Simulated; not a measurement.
Molecular dynamics of Cs4PbCl6

The input (input.yaml):

```yaml
accuracy: low
crystal:
  lattice:
    - [6.625649, 3.82532, 5.582301]
    - [-6.625649, 3.82532, 5.582301]
    - [0.0, -7.65064, 5.582301]
  atoms:
    - { symbol: Cs, position: [0.25, 0.25, 0.25] }
    - { symbol: Cs, position: [0.75, 0.75, 0.75] }
    - { symbol: Cs, position: [0.6228121, 0.25, 0.8771879] }
    - { symbol: Cs, position: [0.8771879, 0.6228121, 0.25] }
    - { symbol: Cs, position: [0.25, 0.8771879, 0.6228121] }
    - { symbol: Cs, position: [0.1228121, 0.3771879, 0.75] }
    - { symbol: Cs, position: [0.75, 0.1228121, 0.3771879] }
    - { symbol: Cs, position: [0.3771879, 0.75, 0.1228121] }
    - { symbol: Pb, position: [0.5, 0.5, 0.5] }
    - { symbol: Pb, position: [0.0, 0.0, 0.0] }
    - { symbol: Cl, position: [0.5622241, 0.4263512, 0.2088047] }
    - { symbol: Cl, position: [0.2088047, 0.5622241, 0.4263513] }
    - { symbol: Cl, position: [0.4263512, 0.2088047, 0.5622241] }
    - { symbol: Cl, position: [0.0622241, 0.7088047, 0.9263512] }
    - { symbol: Cl, position: [0.9263512, 0.0622241, 0.7088047] }
    - { symbol: Cl, position: [0.7088047, 0.9263512, 0.0622241] }
    - { symbol: Cl, position: [0.4377759, 0.5736488, 0.7911953] }
    - { symbol: Cl, position: [0.7911953, 0.4377759, 0.5736487] }
    - { symbol: Cl, position: [0.5736488, 0.7911953, 0.4377759] }
    - { symbol: Cl, position: [0.9377759, 0.2911953, 0.0736488] }
    - { symbol: Cl, position: [0.0736487, 0.9377759, 0.2911953] }
    - { symbol: Cl, position: [0.2911953, 0.0736488, 0.9377759] }
basis:
  ecutwfc: 420.0
kpoints:
  mp_grid: { grid: [1, 1, 1] }
hamiltonian:
  xc: pbe
scf:
  occupations: { method: fermi_dirac, width: 0.05 }
  lower_state_search: "off"
md:
  timestep: 2
  n_steps: 320
  ensemble: nve
  temperature: 1800.0
  initial_velocities: maxwell_boltzmann
  seed: 358377
```

Launched with:

```bash
$ dft run input.yaml --threads 2 --pin off --max-ram 5120MiB --backend cpu --events-out ev --progress --plain --runs-dir out
```

It starts from an unrelaxed structure (largest force component 0.08 eV/Å).

Output, in part (step lines):

```
md step     0: t =     0.00 fs  T =  1800.0 K  F+E_penalty+E_count = -82172.50270024 eV  E_kin = 4.886028 eV  conserved = -82167.61667228 eV  (7 SCF iters)
md step     1: t =     2.00 fs  T =  1798.9 K  F+E_penalty+E_count = -82172.49969815 eV  E_kin = 4.883038 eV  conserved = -82167.61666021 eV  (7 SCF iters)
md step     2: t =     4.00 fs  T =  1793.3 K  F+E_penalty+E_count = -82172.48451260 eV  E_kin = 4.867867 eV  conserved = -82167.61664599 eV  (6 SCF iters)
md step     3: t =     6.00 fs  T =  1783.3 K  F+E_penalty+E_count = -82172.45733589 eV  E_kin = 4.840706 eV  conserved = -82167.61662982 eV  (7 SCF iters)
md step     4: t =     8.00 fs  T =  1769.0 K  F+E_penalty+E_count = -82172.41841083 eV  E_kin = 4.801799 eV  conserved = -82167.61661179 eV  (7 SCF iters)
md step     5: t =    10.00 fs  T =  1750.4 K  F+E_penalty+E_count = -82172.36802701 eV  E_kin = 4.751435 eV  conserved = -82167.61659161 eV  (3 SCF iters)
md step     6: t =    12.00 fs  T =  1727.8 K  F+E_penalty+E_count = -82172.30652031 eV  E_kin = 4.689951 eV  conserved = -82167.61656943 eV  (3 SCF iters)
md step     7: t =    14.00 fs  T =  1701.2 K  F+E_penalty+E_count = -82172.23427535 eV  E_kin = 4.617730 eV  conserved = -82167.61654541 eV  (2 SCF iters)
[... lines left out ...]
md step   319: t =   638.00 fs  T =   852.2 K  F+E_penalty+E_count = -82169.92917559 eV  E_kin = 2.313250 eV  conserved = -82167.61592579 eV  (2 SCF iters)
md step   320: t =   640.00 fs  T =   843.2 K  F+E_penalty+E_count = -82169.90486527 eV  E_kin = 2.288925 eV  conserved = -82167.61594036 eV  (6 SCF iters)
```

The steps, from the saved trajectory:

```json
{"time (fs)": "0.0", "T (K)": "1800", "potential energy less start (eV)": "0.000", "conserved less start (meV/atom)": "0.00"}
{"time (fs)": "20.0", "T (K)": "1599", "potential energy less start (eV)": "0.545", "conserved less start (meV/atom)": "0.01"}
{"time (fs)": "40.0", "T (K)": "1106", "potential energy less start (eV)": "1.884", "conserved less start (meV/atom)": "0.04"}
{"time (fs)": "60.0", "T (K)": "688", "potential energy less start (eV)": "3.019", "conserved less start (meV/atom)": "0.06"}
{"time (fs)": "80.0", "T (K)": "612", "potential energy less start (eV)": "3.226", "conserved less start (meV/atom)": "0.05"}
{"time (fs)": "100.0", "T (K)": "731", "potential energy less start (eV)": "2.903", "conserved less start (meV/atom)": "0.03"}
{"time (fs)": "120.0", "T (K)": "786", "potential energy less start (eV)": "2.754", "conserved less start (meV/atom)": "0.02"}
{"time (fs)": "140.0", "T (K)": "751", "potential energy less start (eV)": "2.848", "conserved less start (meV/atom)": "0.04"}
{"time (fs)": "160.0", "T (K)": "784", "potential energy less start (eV)": "2.758", "conserved less start (meV/atom)": "0.04"}
{"time (fs)": "180.0", "T (K)": "927", "potential energy less start (eV)": "2.369", "conserved less start (meV/atom)": "0.02"}
{"time (fs)": "200.0", "T (K)": "1002", "potential energy less start (eV)": "2.168", "conserved less start (meV/atom)": "0.03"}
{"time (fs)": "220.0", "T (K)": "1058", "potential energy less start (eV)": "2.014", "conserved less start (meV/atom)": "0.02"}
{"time (fs)": "240.0", "T (K)": "995", "potential energy less start (eV)": "2.184", "conserved less start (meV/atom)": "0.02"}
{"time (fs)": "260.0", "T (K)": "808", "potential energy less start (eV)": "2.694", "conserved less start (meV/atom)": "0.04"}
{"time (fs)": "280.0", "T (K)": "757", "potential energy less start (eV)": "2.832", "conserved less start (meV/atom)": "0.04"}
{"time (fs)": "300.0", "T (K)": "836", "potential energy less start (eV)": "2.618", "conserved less start (meV/atom)": "0.03"}
{"time (fs)": "320.0", "T (K)": "916", "potential energy less start (eV)": "2.401", "conserved less start (meV/atom)": "0.03"}
{"time (fs)": "340.0", "T (K)": "953", "potential energy less start (eV)": "2.300", "conserved less start (meV/atom)": "0.03"}
{"time (fs)": "360.0", "T (K)": "956", "potential energy less start (eV)": "2.291", "conserved less start (meV/atom)": "0.03"}
{"time (fs)": "380.0", "T (K)": "913", "potential energy less start (eV)": "2.409", "conserved less start (meV/atom)": "0.03"}
{"time (fs)": "400.0", "T (K)": "849", "potential energy less start (eV)": "2.583", "conserved less start (meV/atom)": "0.03"}
{"time (fs)": "420.0", "T (K)": "838", "potential energy less start (eV)": "2.613", "conserved less start (meV/atom)": "0.04"}
{"time (fs)": "440.0", "T (K)": "892", "potential energy less start (eV)": "2.465", "conserved less start (meV/atom)": "0.03"}
{"time (fs)": "460.0", "T (K)": "918", "potential energy less start (eV)": "2.396", "conserved less start (meV/atom)": "0.04"}
{"time (fs)": "480.0", "T (K)": "979", "potential energy less start (eV)": "2.228", "conserved less start (meV/atom)": "0.04"}
{"time (fs)": "500.0", "T (K)": "1066", "potential energy less start (eV)": "1.992", "conserved less start (meV/atom)": "0.02"}
{"time (fs)": "520.0", "T (K)": "1039", "potential energy less start (eV)": "2.067", "conserved less start (meV/atom)": "0.02"}
{"time (fs)": "540.0", "T (K)": "885", "potential energy less start (eV)": "2.483", "conserved less start (meV/atom)": "0.03"}
{"time (fs)": "560.0", "T (K)": "789", "potential energy less start (eV)": "2.744", "conserved less start (meV/atom)": "0.05"}
{"time (fs)": "580.0", "T (K)": "921", "potential energy less start (eV)": "2.386", "conserved less start (meV/atom)": "0.02"}
{"time (fs)": "600.0", "T (K)": "994", "potential energy less start (eV)": "2.188", "conserved less start (meV/atom)": "0.02"}
{"time (fs)": "620.0", "T (K)": "931", "potential energy less start (eV)": "2.359", "conserved less start (meV/atom)": "0.03"}
{"time (fs)": "640.0", "T (K)": "843", "potential energy less start (eV)": "2.598", "conserved less start (meV/atom)": "0.03"}
```

All steps were run. The conserved energy stayed within 0.062 meV per atom of its start (net change 0.033 meV per atom), so the integration is sound. The temperature averaged 0.51 of the 1800 K drawn at the start: a run that starts near a minimum puts about half its kinetic energy into the potential. A run of 0.64 ps of so small a system gives no equilibrium averages. Limits of this set-up: coarse k mesh, low accuracy level.

Mean squared displacements from the first frame to the last, about the centre of mass: Cs 0.61 Å², Pb 0.17 Å², Cl 0.30 Å².

Last frame:

```xyz
22
Lattice="6.6256 3.8253 5.5823 -6.6256 3.8253 5.5823 0.0000 -7.6506 5.5823" Properties=species:S:1:pos:R:3
Cs -0.441 -1.235 4.183
Cs 0.332 0.550 12.839
Cs 2.280 -3.284 9.669
Cs 1.630 4.023 9.235
Cs -3.920 -0.485 9.874
Cs -0.685 -4.168 7.568
Cs 3.972 0.269 6.688
Cs -3.131 2.995 7.060
Pb -0.145 0.118 8.535
Pb 0.017 0.489 -0.175
Cl 0.657 2.080 5.959
Cl -2.416 -0.287 6.925
Cl 1.823 -2.019 6.512
Cl -3.919 -4.101 9.690
Cl 5.638 -1.221 9.531
Cl -1.516 6.276 9.507
Cl -1.219 -2.191 10.497
Cl 2.389 0.685 10.119
Cl -1.412 2.096 9.906
Cl 4.651 4.561 7.275
Cl -6.229 1.126 6.885
Cl 2.170 -5.551 7.279
```

The run took 11 min on 2 threads of Arm Neoverse V1 (shared host), peak memory 0.81 GiB.
